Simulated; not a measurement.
# In2GaAs3: a Ga vacancy, part 2 of 4

Aim: put a Ga vacancy into a supercell of In2GaAs3 (I-4m2 host), relax it, and see where its spin, its levels and any extra charge sit.

DFT PBE, scalar-relativistic, plane waves, PAW.

## 3. Relaxing the defect cell


input.yaml: that of step 2 with these lines changed.

```diff
@@ -22,3 +22,2 @@
     - { symbol: In, position: [0.336756, 0.336756, 0.831622] }
-    - { symbol: Ga, position: [0.0, 0.0, 0.0] }
     - { symbol: Ga, position: [0.5, 0.5, 0.0] }
@@ -39,3 +38,3 @@
     - { symbol: As, position: [0.299527, 0.549526, 0.162737] }
-    - { symbol: As, position: [0.799527, 0.049527, 0.162737] }
+    - { symbol: As, position: [0.8021246894, 0.0471763189, 0.1656833284], spin: 0.5 }
     - { symbol: As, position: [0.049524, 0.799523, 0.412738] }
@@ -45,4 +44,4 @@
     - { symbol: As, position: [0.549524, 0.299523, 0.912738] }
-    - { symbol: As, position: [0.049524, 0.799524, 0.912738] }
-    - { symbol: As, position: [0.200476, 0.950477, 0.087262] }
+    - { symbol: As, position: [0.0471123803, 0.8027130532, 0.9126719221], spin: 0.5 }
+    - { symbol: As, position: [0.2039353889, 0.9522230416, 0.0896003632], spin: 0.5 }
     - { symbol: As, position: [0.700476, 0.450476, 0.087262] }
@@ -53,3 +52,5 @@
     - { symbol: As, position: [0.450476, 0.700477, 0.837262] }
-    - { symbol: As, position: [0.950476, 0.200476, 0.837262] }
+    - { symbol: As, position: [0.9527030151, 0.1963851236, 0.8348725654], spin: 0.5 }
+magnetization:
+  spin_polarized: true
 basis:
@@ -67,5 +68,10 @@
   stress: false
-  eigenvalues: true
+  eigenvalues: false
   bader: false
-  write_density: true
+  write_density: false
   volumetric_format: npy
+  populations: true
+relax:
+  adjacent_minimum: "off"
+  max_steps: 30
+  f_tol: 0.05
```

Command:

```console
$ dft run input.yaml --threads 8 --pin off --max-ram 16384MiB --backend cpu --events-out ev --progress --plain --runs-dir out
```

Standard output:

```text
settings of this run that can trade accuracy for cost: output.eigenvalues: false. Do not mix this run's numbers with those of runs without the same settings; the input reference describes each key
Warning: RAYON_NUM_THREADS=8 ignored (pool sized by the plan → 8); use --threads N
Engine: dft, aarch64-unknown-linux-gnu
Pseudopotentials: kind: paw
Pseudopotential: In, paw, valence charge 13, recommended cutoff 420 eV (normal), In.paw
Pseudopotential: Ga, paw, valence charge 13, recommended cutoff 420 eV (normal), Ga.paw
Pseudopotential: As, paw, valence charge 15, recommended cutoff 420 eV (normal), As.paw
Functional definition: PBE
  parameter kappa = 0.804
  parameter beta = 0.06672455060314922
  exchange = pbe_x(kappa = kappa, mu = beta*pi^2/3)
  correlation = pbe_c(beta = beta)
Crystal: 47 atoms, lattice volume = 1327.955 Å³
Basis set: ecut = 420 eV, 25897 PW (Γ), exchange–correlation on 160×160×162 points (8 copies of the dense FFT grid, shifted against one another)
Bands: 397, of which v1, the nominal top of the filled ones, is band 330 counted from 1 (329 counted from 0)
Symmetry: 1 space group operations
Space group: P1 (ITA 1), of the structure as read, at distance tolerance 1.1e-4 Å
Magnetic group: BNS 1.1 (UNI 1), of the structure as read, at distance tolerance 1.1e-4 Å
k-points: 1
Non-local potential: In, projectors of the file, l = 0: 2, l = 1: 2, l = 2: 2, l = 3: 2
Non-local potential: Ga, projectors of the file, l = 0: 2, l = 1: 2, l = 2: 3, l = 3: 1
Non-local potential: As, projectors of the file, l = 0: 2, l = 1: 2, l = 2: 3, l = 3: 1
PAW form: soft (Blöchl's): semilocal exchange-correlation on the pseudo side does not see the compensation charge
PAW one-centre angular grid: In, 590 points (default); XC on 64 Gauss nodes
PAW one-centre angular grid: Ga, 590 points (default); XC on 64 Gauss nodes
PAW one-centre angular grid: As, 590 points (default); XC on 64 Gauss nodes
Initial density: superposition of atomic densities (chi_scale 0.1, normalization cell)
Starting moments: Σ|m| = 2 μB on 4 of 47 sites
Initial wavefunctions: pseudopotential atomic-orbital guess
Functional: x = pbe(κ = 0.804, μ = 0.2195149727645171), c = pbe(β = 0.06672455060314922)
iter 1 solved again at ethr=2.66e-3 eV; its pass at ethr=3.10e-3 eV (dr2=1.75e1 eV) is discarded
SCF iter   1: F=—  HF=-232605.298460 eV  |F-HF|=—  |Δ(HF+E_count)|=         —  Δρ=1.79e-2 (↑1.79e-2 ↓1.77e-2)  dr2=1.75e1  dr2_m=1.21e0  M=1.378 μB ∫|m|=1.400 μB  β_m=0.30  ethr=2.66e-3  ⟨swp⟩=2.0  Hψ=3824  notcnv=0
preconditioner: auto → Kerker (q_TF=auto, 2.428 Å⁻¹)  [metal: Δε(μ)=0.023 eV  Ē_g=13.273 eV  σ=0.050 eV  W_gap=0.25  n_scr=332 (ndim 8)  ℏωp=20.9 eV  f_vac=0.022  D(μ)=52.56/eV (n_scr^D=424)]
spin=Collinear: Kerker preconditioning applied to the charge; magnetization (m = ρ↑ − ρ↓) channel mixes plain (no charge-response kernel on spin).
SCF iter   2: F=—  HF=-232603.268647 eV  |F-HF|=—  |Δ(HF+E_count)|=    2.03e0  Δρ=1.34e-2 (↑1.34e-2 ↓1.33e-2)  dr2=9.89e0  dr2_m=6.01e-1  M=0.987 μB ∫|m|=1.040 μB  β_m=0.30  ethr=2.66e-3  ⟨swp⟩=2.0  Hψ=866  notcnv=0
SCF iter   3: F=—  HF=-232601.226714 eV  |F-HF|=—  |Δ(HF+E_count)|=    2.04e0  Δρ=6.10e-3 (↑5.78e-3 ↓6.10e-3)  dr2=7.80e-1  dr2_m=2.98e-1  M=0.899 μB ∫|m|=0.979 μB  β_m=0.30  ethr=1.50e-3  ⟨swp⟩=3.0  Hψ=1210  notcnv=0
SCF iter   4: F=—  HF=-232601.121773 eV  |F-HF|=—  |Δ(HF+E_count)|=   1.05e-1  Δρ=4.09e-3 (↑3.73e-3 ↓4.09e-3)  dr2=2.74e-1  dr2_m=1.47e-1  M=0.906 μB ∫|m|=0.990 μB  β_m=0.30  ethr=1.18e-4  ⟨swp⟩=2.0  Hψ=1533  notcnv=0  defer=114
SCF iter   5: F=—  HF=-232601.170579 eV  |F-HF|=—  |Δ(HF+E_count)|=   4.88e-2  Δρ=2.85e-3 (↑2.64e-3 ↓2.85e-3)  dr2=9.48e-2  dr2_m=7.29e-2  M=0.916 μB ∫|m|=1.004 μB  β_m=0.30  ethr=4.16e-5  ⟨swp⟩=2.0  Hψ=1050  notcnv=0  defer=114
SCF iter   6: F=—  HF=-232601.213714 eV  |F-HF|=—  |Δ(HF+E_count)|=   4.31e-2  Δρ=1.88e-3 (↑1.88e-3 ↓1.81e-3)  dr2=2.29e-2  dr2_m=3.60e-2  M=0.922 μB ∫|m|=1.013 μB  β_m=0.30  ethr=1.44e-5  ⟨swp⟩=2.0  Hψ=1360  notcnv=0  defer=114
Mixer restart at iter 6: flushing history
spin-set hold released at iteration 6 (site moments contracting): the magnetisation degrees of freedom join the quasi-Newton model from the next iteration; the mixer history was flushed
SCF iter   7: F=—  HF=-232601.215734 eV  |F-HF|=—  |Δ(HF+E_count)|=   2.02e-3  Δρ=1.32e-3 (↑1.32e-3 ↓1.27e-3)  dr2=1.49e-2  dr2_m=1.79e-2  M=0.927 μB ∫|m|=1.023 μB  β_m=0.63  ethr=3.47e-6  ⟨swp⟩=2.0  Hψ=750  notcnv=0  defer=114
SCF iter   8: F=—  HF=-232601.227323 eV  |F-HF|=—  |Δ(HF+E_count)|=   1.16e-2  Δρ=2.02e-4 (↑2.02e-4 ↓1.95e-4)  dr2=5.45e-3  dr2_m=6.23e-5  M=0.942 μB ∫|m|=1.055 μB  β_m=0.61  ethr=2.26e-6  ⟨swp⟩=2.0  Hψ=1099  notcnv=0  defer=114
SCF iter   9: F=—  HF=-232601.228530 eV  |F-HF|=—  |Δ(HF+E_count)|=   1.21e-3  Δρ=1.34e-4 (↑1.34e-4 ↓1.29e-4)  dr2=2.98e-3  dr2_m=1.98e-5  M=0.947 μB ∫|m|=1.065 μB  β_m=0.81  ethr=8.27e-7  ⟨swp⟩=2.0  Hψ=1098  notcnv=0  defer=114
SCF iter  10: F=—  HF=-232601.230339 eV  |F-HF|=—  |Δ(HF+E_count)|=   1.81e-3  Δρ=6.45e-5 (↑6.36e-5 ↓6.45e-5)  dr2=8.35e-4  dr2_m=3.00e-6  M=0.954 μB ∫|m|=1.082 μB  β_m=0.80  ethr=4.52e-7  ⟨swp⟩=2.0  Hψ=1099  notcnv=0  defer=114
SCF iter  11: F=—  HF=-232601.230679 eV  |F-HF|=—  |Δ(HF+E_count)|=   3.39e-4  Δρ=2.06e-5 (↑2.06e-5 ↓1.97e-5)  dr2=1.23e-4  dr2_m=6.57e-7  M=0.959 μB ∫|m|=1.093 μB  β_m=0.70  ethr=1.27e-7  ⟨swp⟩=2.0  Hψ=1402  notcnv=0  defer=114
SCF iter  12: F=—  HF=-232601.230650 eV  |F-HF|=—  |Δ(HF+E_count)|=   2.89e-5  Δρ=1.54e-5 (↑1.54e-5 ↓1.44e-5)  dr2=4.50e-5  dr2_m=5.29e-7  M=0.960 μB ∫|m|=1.095 μB  β_m=0.85  ethr=9.48e-9  ⟨swp⟩=2.0  Hψ=2141  notcnv=0
SCF iter  13: F=-232601.230654 eV  HF=-232601.230659 eV  |F-HF|=5.15e-6  |Δ(HF+E_count)|=   9.58e-6  Δρ=6.09e-6 (↑5.55e-6 ↓6.09e-6)  dr2=1.04e-5  dr2_m=3.53e-8  M=0.960 μB ∫|m|=1.094 μB  ethr=6.83e-9  ⟨swp⟩=3.0  Hψ=1941  notcnv=0
SCF 1 converged in 13 iterations: F = -232601.230654 eV  dr2 = 1.04e-5
relax step   1: F+E_penalty+E_count = -232601.23065417 eV  Δ(F+E_penalty+E_count) = +0.000e0 eV  max|allowed force component| = 4.638e-1 eV/Å  Δτ_max = 0.0000 Å  (13 SCF iters, dr2 threshold 6.25e-5 eV, accepted)
[... 19 lines left out ...]
relax step   2: F+E_penalty+E_count = -232601.48199380 eV  Δ(F+E_penalty+E_count) = -2.513e-1 eV  max|allowed force component| = 2.526e-1 eV/Å  Δτ_max = 0.1941 Å  (10 SCF iters, dr2 threshold 1.34e-5 eV, accepted)
[... 15 lines left out ...]
relax step   3: F+E_penalty+E_count = -232601.54013187 eV  Δ(F+E_penalty+E_count) = -5.814e-2 eV  max|allowed force component| = 7.860e-2 eV/Å  Δτ_max = 0.1023 Å  (11 SCF iters, dr2 threshold 3.99e-6 eV, accepted)
[... 18 lines left out ...]
relax step   4: F+E_penalty+E_count = -232601.54684664 eV  Δ(F+E_penalty+E_count) = -6.715e-3 eV  max|allowed force component| = 2.450e-2 eV/Å  Δτ_max = 0.0228 Å  (13 SCF iters, accepted)
SCF converged after 13 iterations
Magnetization: 0.6643 μB (329.8321 up, 329.1679 down)
Absolute magnetization: 0.7920 μB (∫|ρ↑−ρ↓|, with the PAW one-centre terms)
Spin contamination: 0.0046 ħ² per cell (⟨S²⟩ above its minimum at these occupations)
Per-site moments (μB) at R_I (Å): [(-7.265208882332045e-5, 1.0976868750692852), (0.0033527703630597087, 1.106135255833515), (0.0006225196578571187, 1.0984754418859508), (0.000984463341898811, 1.0981734738445232), (0.0022281268120010367, 1.1058159204452969), (0.0015158495978048058, 1.1017889931710965), (0.0024196887190124803, 1.107444366920943), (0.0029178678334092286, 1.1049330991944852), (0.0023955429848515905, 1.1076970596454159), (0.0029502322600997583, 1.1054528913678863), (0.0015291850037138072, 1.1019808083329183), (0.0022344662563166485, 1.1057559784744049), (0.0006275103059331441, 1.0984925612600123), (0.000983000507607165, 1.098312931830857), (0.0033481562055122094, 1.1066242231999217), (-7.403861895360232e-5, 1.0978524153506581), (-0.00047750542062606266, 1.0420332347207193), (0.0007243449685618235, 1.0285555411085214), (0.0006695724426393619, 1.034977049267245), (0.0009015202765388044, 1.0439089312044372), (-0.00035883671501088786, 1.043876390436851), (0.0006671486541342921, 1.0351808908071516), (0.0007421431269662906, 1.0283226242129597), (0.013016303314277389, 1.0978524153506581), (0.012940951721259095, 1.0976868750692852), (0.008356204519055093, 1.0984630333764849), (0.016392586333424036, 1.0984754418859508), (0.012730235229090756, 1.098312931830857), (0.012819489739414491, 1.0981734738445232), (0.008325015440616774, 1.0985708113114032), (0.016490045019048275, 1.0984925612600123), (0.005867283834116333, 1.0504025604053742), (0.0339572722878224, 1.0285555411085214), (0.0033204604359389957, 1.044131166463251), (0.010330829632792934, 1.0463137162846095), (0.005413259844986598, 1.0493102343768212), (0.0054233242570996204, 1.0441092566025088), (0.00019537647684472162, 1.0423498914565825), (0.04529165938181354, 1.0351808908071516), (0.045262894151704675, 1.034977049267245), (0.00022039341985558602, 1.0420332347207193), (0.0054385389945227096, 1.0493250034733002), (0.005382160487730609, 1.0439089312044372), (0.010401769782157403, 1.046160511771494), (0.003271669031541579, 1.043876390436851), (0.005843455048793938, 1.0507779269983233), (0.03424631688227421, 1.0283226242129597)]
Free energy (F): -232601.546847 eV
Harris-Foulkes:  -232601.546847 eV  (|F-HF|=1.57e-9)
Internal energy: -232601.528931 eV  (E = F + TS)
E sigma→0 (E₀):  -232601.537889 eV
Entropy (-TS):   -0.017915 eV (-0.381 meV/atom)
Fermi energy:    6.914530 eV
--- Per-component energies (eV) ---
  E_band       = -8039.382018
  E_kinetic    = 7141.615169
  E_local      = -84789.268208  (includes V_loc(G=0)·N_el)
  E_nonlocal   = -7254.323617
  E_hartree    = 41445.943439
  E_xc         = -5812.463820
  E_vxc        = -3872.707177  (∫ρ·V_xc dr)
  E_paw        = -124440.136096  (= ΣΔE_a)
  E_vpaw       = -2156.584828  (= ΣTr[D̂ρ^β])
  E_aug_tail   = -0.000109  (compensation charges beyond the density's cutoff)
  E_ewald      = -58892.895690
  E_smearing   = -0.017915  (= −TS)
  E_closure    = 0.000000  (closes the sum)
  Σ components = -232601.546847   (vs F -232601.546847, Δ=0.00e0)
--- Forces (eV/Å), atoms counted from 1 ---
  atom   1  In     0.00140151    -0.00593357    -0.00105562
  atom   2  In    -0.00598608     0.00550590     0.01313788
  atom   3  In     0.00190492     0.00847814     0.00617394
  atom   4  In    -0.00051684    -0.00571828    -0.00099692
  atom   5  In     0.00395494     0.00060261     0.01339524
  atom   6  In    -0.00294401     0.00960652     0.00617389
  atom   7  In     0.00053293     0.01510410    -0.00587667
  atom   8  In     0.00184843    -0.00233298     0.00094357
  atom   9  In    -0.00942820     0.00182574     0.00507658
  atom  10  In     0.00553196     0.00147858     0.00134955
  atom  11  In    -0.00764161     0.00409004    -0.00480504
  atom  12  In    -0.00067444    -0.00229551    -0.01347021
  atom  13  In    -0.00757570    -0.00236052    -0.00636150
  atom  14  In     0.00556314    -0.00049705     0.00252226
  atom  15  In    -0.00660722     0.00942389    -0.01167515
  atom  16  In     0.00330120    -0.00065865     0.00251260
  atom  17  Ga    -0.00439899     0.00165942     0.00150598
  atom  18  Ga     0.00126659     0.01331772     0.01750946
  atom  19  Ga     0.00056760    -0.00382183    -0.01423658
  atom  20  Ga     0.00293003    -0.00193317     0.00136601
  atom  21  Ga    -0.00534028     0.00272345     0.00094215
  atom  22  Ga     0.00722011     0.00201039     0.01206021
  atom  23  Ga    -0.01471021     0.00252993    -0.01771385
  atom  24  As    -0.01639326    -0.00064636    -0.00750743
  atom  25  As    -0.00083010     0.01089338     0.00324714
  atom  26  As     0.00257061    -0.01509469     0.01120240
  atom  27  As     0.00841070    -0.00846179    -0.00366476
  atom  28  As     0.00778755     0.00896865    -0.00224364
  atom  29  As    -0.00907448    -0.00804435    -0.00169239
  atom  30  As     0.01033943    -0.00199336    -0.01388085
  atom  31  As     0.00883592    -0.00788469     0.00245670
  atom  32  As     0.00232302    -0.01417277     0.00057532
  atom  33  As     0.00660195     0.00117751    -0.00905250
  atom  34  As     0.00342448     0.01225682     0.00337316
  atom  35  As     0.00707165    -0.01500504    -0.02427314
  atom  36  As     0.00050158    -0.00455771     0.00195261
  atom  37  As    -0.00804640     0.01342169    -0.01391290
  atom  38  As     0.00007883     0.00545292     0.00622259
  atom  39  As    -0.00508339    -0.01124603    -0.00548674
  atom  40  As     0.00937890     0.00344388     0.00735372
  atom  41  As    -0.00605192    -0.00103280    -0.01052605
  atom  42  As     0.00271572     0.00056490     0.00160217
  atom  43  As    -0.01572959     0.00646890     0.01343031
  atom  44  As     0.01792052    -0.00917352     0.02449917
  atom  45  As    -0.00989032    -0.00545510    -0.00469441
  atom  46  As     0.01148048    -0.00494889     0.00006745
  atom  47  As     0.00145889    -0.00773660     0.01247457
  max |Σ_I F_I| component: 5.85e-7 eV/Å
--- Relaxed structure (4 steps of the walk, 4 accepted, 0 SCFs on fresh bases) ---
  F+E_penalty+E_count = -232601.54684664 eV   max|allowed force component| = 2.450e-2 eV/Å
  atoms:
    - { symbol: In, position: [0.667636454111197, 0.6637343869645669, 0.16654303472335075] }
    - { symbol: In, position: [0.1642524282497358, 0.15513636838040284, 0.1658686682244432] }
    - { symbol: In, position: [0.41390238887033853, 0.9140482277928126, 0.4185308115715529] }
    - { symbol: In, position: [0.9139003878935108, 0.4157577502555269, 0.4154392676136519] }
    - { symbol: In, position: [0.15100155524585715, 0.16130424514490707, 0.677777891886936] }
    - { symbol: In, position: [0.6637933867355958, 0.6658279417241022, 0.6685330881256677] }
    - { symbol: In, position: [0.9135481764719782, 0.4004314462997496, 0.9172437687670286] }
    - { symbol: In, position: [0.40550858715996585, 0.9124938806107693, 0.9268032160102606] }
    - { symbol: In, position: [0.5997945176074014, 0.0865051422469777, 0.08273897528278712] }
    - { symbol: In, position: [0.08750609785772068, 0.5946826214266386, 0.07318583050602673] }
    - { symbol: In, position: [0.3343291683662396, 0.33620998061852336, 0.3315575789444306] }
    - { symbol: In, position: [0.8387693503412412, 0.8491955892442231, 0.3222928617449385] }
    - { symbol: In, position: [0.0860099161365559, 0.58614048510921, 0.5815916343033645] }
    - { symbol: In, position: [0.5844206004235801, 0.0861749085671531, 0.5846894456737365] }
    - { symbol: In, position: [0.8450326039192101, 0.8358583770713203, 0.8342897443789175] }
    - { symbol: In, position: [0.3363993415724997, 0.33231698193888987, 0.8337491092729795] }
    - { symbol: Ga, position: [0.5001097649634088, 0.4999838232047111, 0.00015344866918881594] }
    - { symbol: Ga, position: [0.7488981421767542, 0.24858456740008694, 0.24986999662124607] }
    - { symbol: Ga, position: [0.25181105724830494, 0.7524925937084328, 0.24987871609506535] }
    - { symbol: Ga, position: [0.4990929602856225, 0.5009330914510439, 0.5000536037588974] }
    - { symbol: Ga, position: [-3.1946424892087126e-5, 0.0001576875110020197, 0.5000718635461158] }
    - { symbol: Ga, position: [0.247534462642504, 0.7481597584474515, 0.7502136272970799] }
    - { symbol: Ga, position: [0.7514875514792574, 0.25129872647799784, 0.7501631780719038] }
    - { symbol: As, position: [0.12255406476038447, 0.37379327596680334, 0.0008995966787570114] }
    - { symbol: As, position: [0.6262678457553927, 0.8774476598971079, -0.0006847992398842373] }
    - { symbol: As, position: [0.8787136476580373, 0.6299274319495554, 0.2478826664405131] }
    - { symbol: As, position: [0.37872726311835914, 0.12309482918443171, 0.24645428738965527] }
    - { symbol: As, position: [0.6288082810705427, 0.8760754150247856, 0.49651114961746307] }
    - { symbol: As, position: [0.12403159875730788, 0.37121696592607367, 0.5035966447751136] }
    - { symbol: As, position: [0.3702534091059843, 0.12128350791930559, 0.752278945847061] }
    - { symbol: As, position: [0.8768961994859451, 0.6215079836301766, 0.7536142523282635] }
    - { symbol: As, position: [0.2983353681286231, 0.5519285820755968, 0.1631369982794324] }
    - { symbol: As, position: [0.8209144846673061, 0.057866349835791864, 0.14812908646687697] }
    - { symbol: As, position: [0.0507157309932425, 0.8001999265826469, 0.41274954211131154] }
    - { symbol: As, position: [0.5469399331685546, 0.2999038130425149, 0.414777110672752] }
    - { symbol: As, position: [0.7991423275168369, 0.050958410228398754, 0.662932995855366] }
    - { symbol: As, position: [0.30028531199919706, 0.5463969506577505, 0.6633906241345171] }
    - { symbol: As, position: [0.5492753379739344, 0.3015234714912241, 0.911970860582883] }
    - { symbol: As, position: [0.05438662734959282, 0.8168833870672088, 0.9122874316863808] }
    - { symbol: As, position: [0.18337345019035856, 0.945741806315868, 0.08788694823640997] }
    - { symbol: As, position: [0.6985885966735967, 0.450836836938223, 0.08819662760413749] }
    - { symbol: As, position: [0.9492037113197399, 0.20098913188706014, 0.3372080839914905] }
    - { symbol: As, position: [0.45351278640096315, 0.69977360900084, 0.3368201494582295] }
    - { symbol: As, position: [0.7000677795994024, 0.4532757469016102, 0.5852732529361334] }
    - { symbol: As, position: [0.19986498135035108, 0.9493369201355197, 0.587425680826122] }
    - { symbol: As, position: [0.44811816573657703, 0.701633413479377, 0.8370542532951794] }
    - { symbol: As, position: [0.9421946175861862, 0.17947553056563298, 0.8517954280362653] }
--- Löwdin populations: 47 sites ---
  site symbol       q [e]    m [muB]
     0     In     12.7414    -0.0003
     1     In     12.7512     0.0053
     2     In     12.7318     0.0007
     3     In     12.7315     0.0013
     4     In     12.7530     0.0046
     5     In     12.7303     0.0017
     6     In     12.7514     0.0042
     7     In     12.7491     0.0053
     8     In     12.7514     0.0041
     9     In     12.7491     0.0054
    10     In     12.7304     0.0017
    11     In     12.7532     0.0047
    12     In     12.7318     0.0007
    13     In     12.7315     0.0013
    14     In     12.7513     0.0053
    15     In     12.7414    -0.0003
    16     Ga     12.9573    -0.0015
    17     Ga     12.9670     0.0005
    18     Ga     12.9674    -0.0003
    19     Ga     12.9519     0.0050
    20     Ga     12.9565    -0.0018
    21     Ga     12.9674    -0.0003
    22     Ga     12.9670     0.0005
    23     As     15.2157     0.0217
    24     As     15.2156     0.0216
    25     As     15.2236     0.0139
    26     As     15.2040     0.0276
    27     As     15.2122     0.0216
    28     As     15.2122     0.0218
    29     As     15.2236     0.0138
    30     As     15.2040     0.0278
    31     As     15.1070     0.0109
    32     As     15.1218     0.0680
    33     As     15.1088     0.0063
    34     As     15.0991     0.0207
    35     As     15.1065     0.0101
    36     As     15.1003     0.0113
    37     As     15.1150     0.0006
    38     As     15.1288     0.0911
    39     As     15.1285     0.0911
    40     As     15.1149     0.0007
    41     As     15.1066     0.0102
    42     As     15.1001     0.0113
    43     As     15.0990     0.0208
    44     As     15.1087     0.0062
    45     As     15.1070     0.0109
    46     As     15.1220     0.0687
  spilling = 0.001367 (of n_electrons = 659.000000)
settings of this run that can trade accuracy for cost: output.eigenvalues: false. Do not mix this run's numbers with those of runs without the same settings; the input reference describes each key
```

Wall time 2.3 min (8 threads of Arm Neoverse N1, shared host); peak memory 3 GiB.

| step | energy from step 1 (eV) | largest force component (eV/Å) |
| --- | --- | --- |
| 1 | 0.000 | 0.464 |
| 2 | -0.251 | 0.253 |
| 3 | -0.309 | 0.079 |
| 4 | -0.316 | 0.024 |

(Part 2 of 4 ends here.)
